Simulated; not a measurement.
# SnO: optical response

This session takes SnO and sets out to get the dielectric function and read the electric field gradients at the nuclei.

Method: DFT PBEsol, scalar-relativistic, plane waves, PAW.

2 further runs of the same task are left out: 2 set aside as unsound or not needed.

**Experimental background.**

The phase meant is tetragonal SnO (α-PbO type, P4/nmm). In ¹¹⁹Sn Mössbauer spectra of a reference powder, the major doublet has a quadrupole splitting of 1.38 ± 0.01 mm/s, stable from 20 to 300 K, and an isomer shift relative to BaSnO₃ that rises on cooling to 2.85 ± 0.01 mm/s at 20 K [1].

Resistivity of polycrystalline powder places the insulator–metal transition near 6 GPa, or near 5 GPa in the same paper's phase diagram [5]; earlier infrared and x-ray work quoted there gives about 5 GPa at room temperature, without structural change [5]. The superconducting onset is 1.3 K at 5.8 GPa and 1.7 K at 7.9 GPa, where zero resistivity is reached at 0.8 K [5]. By the criterion of a 10% resistivity drop, Tc peaks at 1.4 K at 9.3 GPa and falls to about 0.4 K at 16.2 GPa [5].

Tauc plots give an indirect gap of 0.68 eV from photoconductance of an ALD-grown transistor channel containing minority SnO₂, and a direct gap of 2.9 eV from absorption of an ALD film [6]. The exponent printed for the direct plot is that of an indirect gap, but the result lies near the usual direct gap of about 2.7 eV.

Unintentionally doped (001) MBE films have in-plane Seebeck coefficients at room temperature of 480 ± 45 and 523 ± 7 μV/K on YSZ(001), and 616 ± 26 μV/K for a textured film on Al₂O₃(0001), at Hall hole densities of 2.5, 3.8 and 4.8 × 10¹⁸ cm⁻³ respectively [2]. This rise with hole density is the reverse of simple single-band behaviour, so the films do not form a plain doping series.

A sputtered film annealed in air shows Raman peaks at 112.1 and 211 cm⁻¹, assigned to A1g and B1g respectively [4]; the positions are as usual, but the accepted labels are the reverse.

In mixed-valence films under copper oxide, the fitted Sn²⁺ 4d5/2 and 4d3/2 levels lie at 25.6 and 26.7 eV [4]. A calculation without spin-orbit coupling gives a single 4d level, to be compared with their weighted mean, about 0.4 eV deeper than 4d5/2.

Least secure are two XPS features of a mixed SnO₂/SnO powder: an O 1s component at 530.1 eV, which overlaps strongly with that of SnO₂, and a valence-band shoulder near 2.8 eV, attributed to Sn 5s-derived states of SnO by comparison with a summed spectrum [3].

Sources

[1] "Debye Temperature Evaluation for Secondary Battery Cathode of α-SnxFe1−xOOH Nanoparticles Derived from the 57Fe- and 119Sn-Mössbauer Spectra" (2024, doi:10.3390/ijms25052488)
[2] "Plasma-assisted molecular beam epitaxy of SnO(001) films: Metastability, hole transport properties, Seebeck coefficient, and effective hole mass" (2020, arXiv:2007.13448)
[3] "Structural and electronic phase evolution of Tin dioxide" (2016, arXiv:1606.08137)
[4] "Low Temperature Processed Complementary Metal Oxide Semiconductor (CMOS) Device by Oxidation Effect from Capping Layer" (2015, doi:10.1038/srep09617)
[5] "Superconductivity in SnO: a Nonmagnetic Analog to Fe-based Superconductors?" (2010, arXiv:1009.3787)
[6] "Defect density of states of tin oxide and copper oxide p-type thin-film transistors" (2024, arXiv:2412.09533)

This is context; the session makes no direct comparison.

## Step 1: The structure to begin with

It takes space group P4/nmm (No. 129, tetragonal). Conventional cell: a = 3.801 Å, b = 3.801 Å, c = 4.735 Å, α = 90.00°, β = 90.00°, γ = 90.00°. Sn (site symmetry 4mm) has 4 O at 2.22 Å as nearest neighbours. O (site symmetry -4m2) has 4 Sn at 2.22 Å as nearest neighbours.

Structure file:

```cif
data_structure
_symmetry_space_group_name_H-M 'P4/nmm:1'
_symmetry_Int_Tables_number 129
_cell_length_a 3.8008
_cell_length_b 3.8008
_cell_length_c 4.7352
_cell_angle_alpha 90.000
_cell_angle_beta 90.000
_cell_angle_gamma 90.000
_cell_volume 68.41
loop_
_atom_site_label
_atom_site_type_symbol
_atom_site_symmetry_multiplicity
_atom_site_Wyckoff_symbol
_atom_site_fract_x
_atom_site_fract_y
_atom_site_fract_z
_atom_site_occupancy
Sn1 Sn 2 c 0.00000 0.50000 0.24390 1
O1 O 2 a 0.00000 0.00000 0.00000 1
```

It is the result of an earlier relaxation at this level (volume 17.10 Å³/atom; gap on the mesh: none (metal)).

## Step 2: Optical spectrum

input.yaml reads:

```yaml
crystal:
  lattice:
    - [3.8008432198, 0.0, 0.0]
    - [0.0, 3.8008432198, 0.0]
    - [0.0, 0.0, 4.735243407]
  atoms:
    - { symbol: Sn, position: [0.0, 0.5, 0.2439012622] }
    - { symbol: Sn, position: [0.5, 0.0, 0.7560987378] }
    - { symbol: O, position: [0.0, 0.0, 0.0] }
    - { symbol: O, position: [0.5, 0.5, 0.0] }
basis:
  ecutwfc: 420
kpoints:
  mp_grid: { grid: [12, 12, 10] }
hamiltonian:
  xc: pbesol
scf:
  occupations: { method: fermi_dirac, width: 0.15 }
  n_extra_bands: 16
output:
  eigenvalues: true
  optics: { e_range: [0, 14], sigma: 0.1, nscf_kmesh: { grid: [18, 18, 14] } }
checkpoint:
  read: start.run
  write: ck
  compress: false
  write_wavefunctions: false
  write_every: 100000
```

Command:

```sh
> dft run input.yaml --threads 1 --pin off --max-ram 3072MiB --backend cpu --events-out ev --progress --plain --runs-dir out
```

Output:

```text
Warning: checkpoint.read: basis.xc_grid differs: saved 2, current 1 (points along each axis for each point of the dense box; where the key is left out runs that use forces, runs that use the stress, dielectric runs by a finite field, finite-displacement phonons, runs of phonons.displacement_patterns under a GGA or a meta-GGA, phonons by method: dfpt, dielectric runs by the response, runs on support functions, runs on PAW files under a meta-GGA or a hybrid on one, runs at kind: all_electron or under a hybrid on a GGA, runs under a text's formulas of a gradient, and runs on PAW files that evaluate rPW86 or Becke's exchange or LYP's correlation can take a finer level, which can go by the root key accuracy; a number is taken as typed: the saved number, typed, holds this deck to the state's level, where the deck is accepted there); the SCF iterates at this deck's level from the saved density; a trajectory continued from that state goes on on another energy surface; basis.xc_grid: 2, typed and accepted, keeps it on the saved one
Warning: RAYON_NUM_THREADS=1 ignored (pool sized by the plan → 1); use --threads N
scf.n_extra_bands = 16 over 20 filled bands (N_el = 40.0): the run solves 36 bands
Engine: dft, x86_64-unknown-linux-gnu
Pseudopotentials: kind: paw
Pseudopotential: Sn, paw, valence charge 14, recommended cutoff 420 eV (normal), Sn.paw
Pseudopotential: O, paw, valence charge 6, recommended cutoff 420 eV (normal), O.paw
Functional definition: PBEsol
  exchange = pbesol_x
  correlation = pbesol_c
Crystal: 4 atoms, lattice volume = 68.407 Å³
Basis set: ecut = 420 eV, 1327 PW (Γ)
Bands: 36, of which v1, the nominal top of the filled ones, is band 20 counted from 1 (19 counted from 0)
Symmetry: 16 space group operations
Space group: P4/nmm (ITA 129), of the structure as read, at distance tolerance 4.1e-5 Å
k-points: 168 of 1440
Non-local potential: Sn, projectors of the file, l = 0: 2, l = 1: 2, l = 2: 2, l = 3: 2
Non-local potential: O, projectors of the file, l = 0: 2, l = 1: 2, l = 2: 1
PAW form: soft (Blöchl's): semilocal exchange-correlation on the pseudo side does not see the compensation charge
PAW frozen core: Sn, regenerated for the run's functional, and the local potential with it (the file was generated under x = pbe(κ = 0.804, μ = 0.2195149727645171), c = pbe(β = 0.06672455060314922))
PAW frozen core: O, regenerated for the run's functional, and the local potential with it (the file was generated under x = pbe(κ = 0.804, μ = 0.2195149727645171), c = pbe(β = 0.06672455060314922))
PAW one-centre angular grid: Sn, 590 points (default); XC on 64 Gauss nodes
PAW one-centre angular grid: O, 110 points (default); XC on 64 Gauss nodes
Initial density: read from a saved state, or passed on in memory by an earlier SCF of this step, an earlier step, the calling program or the single point that the run made first
Initial wavefunctions: pseudopotential atomic-orbital guess
Functional: x = pbesol(κ = 0.804, μ = 0.12345679012345678), c = pbesol(β = 0.046)
iter 1 solved again at ethr=2.87e-7 eV; its pass at ethr=3.10e-3 eV (dr2=1.15e-4 eV) is discarded
SCF iter   1: F=—  HF=-13021.428019 eV  |F-HF|=—  |Δ(HF+E_count)|=         —  Δρ=6.16e-7  dr2=1.66e-10  ethr=2.87e-7  ⟨swp⟩=3.7  Hψ=44560  notcnv=0  defer=2
eigensolver tolerance schedule: the retry pair's looser diagonalisation over-reported the residual by 694158.83 of it (diagonalisation noise at an unbounded share of the residual, at the tolerance the schedule requests for it); recorded, not acted on — ethr = c·dr2/N_el stays at c = 1.0e-1
preconditioner: auto → Kerker (q_TF=auto, 2.495 Å⁻¹)  [metal: Δε(μ)=0.153 eV  Ē_g=24.587 eV  σ=0.150 eV  W_gap=0.25  n_scr=18 (ndim 8)  ℏωp=28.4 eV  f_vac=0.009  D(μ)=0.21/eV (n_scr^D=0)]
SCF iter   2: F=—  HF=-13021.428019 eV  |F-HF|=—  |Δ(HF+E_count)|=   7.76e-8  Δρ=2.77e-7  dr2=3.12e-11  ethr=1.00e-12  ⟨swp⟩=3.7  Hψ=13317  notcnv=0  defer=1
SCF iter   3: F=—  HF=-13021.428019 eV  |F-HF|=—  |Δ(HF+E_count)|=  3.64e-12  Δρ=1.87e-7  dr2=1.50e-11  ethr=1.00e-12  ⟨swp⟩=1.0  Hψ=5982  notcnv=0  defer=1
iter 4 did not close the SCF: its close was put off for the readings that it lacked (scf_convergence_deferred on its scf_iter line)
SCF iter   4: F=-13021.428019 eV  HF=-13021.428019 eV  |F-HF|=3.64e-12  |Δ(HF+E_count)|=  3.64e-12  Δρ=2.19e-8  dr2=3.19e-13  ethr=1.00e-12  ⟨swp⟩=1.0  Hψ=5982  notcnv=0  defer=1
iter 5 did not close the SCF: its close was put off for the readings that it lacked (scf_convergence_deferred on its scf_iter line)
SCF iter   5: F=-13021.428019 eV  HF=-13021.428019 eV  |F-HF|=9.09e-12  |Δ(HF+E_count)|=  1.82e-12  Δρ=1.05e-8  dr2=4.69e-14  ethr=1.00e-12  ⟨swp⟩=1.0  Hψ=5982  notcnv=0  defer=1
iter 6 did not close the SCF: its close was put off for the readings that it lacked (scf_convergence_deferred on its scf_iter line)
SCF iter   6: F=-13021.428019 eV  HF=-13021.428019 eV  |F-HF|=1.82e-12  |Δ(HF+E_count)|=  1.82e-12  Δρ=8.35e-9  dr2=3.06e-14  ethr=1.00e-12  ⟨swp⟩=1.0  Hψ=5982  notcnv=0  defer=1
iter 7 did not close the SCF: its close was put off for the readings that it lacked (scf_convergence_deferred on its scf_iter line)
SCF iter   7: F=-13021.428019 eV  HF=-13021.428019 eV  |F-HF|=3.64e-12  |Δ(HF+E_count)|=    0.00e0  Δρ=5.52e-9  dr2=1.43e-14  ethr=1.00e-12  ⟨swp⟩=1.0  Hψ=5982  notcnv=0  defer=1
SCF iter   8: F=-13021.428019 eV  HF=-13021.428019 eV  |F-HF|=1.82e-12  |Δ(HF+E_count)|=  1.82e-12  Δρ=3.17e-9  dr2=4.54e-15  ethr=1.00e-12  ⟨swp⟩=2.5  Hψ=15866  notcnv=0
SCF 1 converged in 8 iterations: F = -13021.428019 eV  dr2 = 4.54e-15
NSCF: frozen V_eff on 440 k-points
Optics k sum: 0 of 440 k-points
[...]
```

Run time: 2.5 min. Hardware: 1 thread of Intel Xeon Platinum 8488C (Sapphire Rapids), shared host.

It was stopped at the time limit.

## Step 3: Field gradients

input.yaml: that of step 2 with these lines changed.

```diff
@@ -18,6 +18,7 @@
   occupations: { method: fermi_dirac, width: 0.15 }
-  n_extra_bands: 16
 output:
+  forces: true
+  stress: true
   eigenvalues: true
-  optics: { e_range: [0, 14], sigma: 0.1, nscf_kmesh: { grid: [18, 18, 14] } }
+  efg: {}
 checkpoint:
```

Command:

```sh
> dft run input.yaml --threads 1 --pin off --max-ram 3072MiB --backend cpu --events-out ev --progress --plain --runs-dir out
```

Output, cut to the lines that bear on the results:

```text
Warning: RAYON_NUM_THREADS=1 ignored (pool sized by the plan → 1); use --threads N
band count auto-derived: 25 (N_el = 40.0; filled up to band 20; 24 by the electrons, moments and atoms)
Sn: output.efg is read without spin–orbit coupling, which moves field gradients at and beside such atoms by some per cent and up to a factor of two; PAW files take it under magnetization.noncollinear and magnetization.spin_orbit
[...]
[... 4 set-up lines as earlier in the session ...]
[...]
Crystal: 4 atoms, lattice volume = 68.407 Å³
Basis set: ecut = 420 eV, 1327 PW (Γ), exchange–correlation on 54×54×64 points (8 copies of the dense FFT grid, shifted against one another)
[...]
  atom   4  O      0.00000000     0.00000000     0.00000000
[...]
--- Stress (GPa, compression-positive) ---
        0.003295       0.000000       0.000000
        0.000000       0.003295       0.000000
        0.000000       0.000000      -0.006599
  P = ⅓ Tr σ = -0.0000 GPa (-0.000 kbar)
--- PAW observables at the nuclei: V_zz in 10²¹ V/m², potentials from the cell's mean, atoms counted from 1 ---
  atom   1  Sn V_zz =   -16.597010   η = 0.0000   by run symmetry: allowed
            electrostatic potential = -8173.283805 V   contact ρ = none
  atom   2  Sn V_zz =   -16.597010   η = 0.0000   by run symmetry: allowed
            electrostatic potential = -8173.283805 V   contact ρ = none
  atom   3  O  V_zz =    +0.307127   η = 0.0000   by run symmetry: allowed
            electrostatic potential = -625.449827 V   contact ρ = none
  atom   4  O  V_zz =    +0.307127   η = 0.0000   by run symmetry: allowed
            electrostatic potential = -625.449827 V   contact ρ = none
--- Band table (eV; the first three rows and the last of 168) ---
[... band rows left out ...]
[...]
```

Run time: 9.7 s. Hardware: 1 thread of Intel Xeon Platinum 8488C (Sapphire Rapids), shared host; peak memory 0.58 GiB.

Field gradients at the distinct sites:

| atom | V_zz (10²¹ V/m²) | η |
| --- | --- | --- |
| Sn1 | -16.60 | 0.00 |
| O3 | 0.307 | 0.00 |

## Step 4: What came out

```
             quantity                   value
largest V_zz, in size  16.60 ×10²¹ V/m² at Sn
```

**Reading.** 1 run did not end normally (timeout), so the aim is met only in part. Sn1 feels the strongest gradient, -16.60 ×10²¹ V/m². η is zero at all sites: each lies on an axis of threefold or higher symmetry, or has no gradient. Spin-orbit coupling is left out, which matters for gradients at heavy nuclei. A semilocal functional can close a small gap, so the metal found here is not certain. In a metal such response values depend on mesh and smearing, which were not converged here.
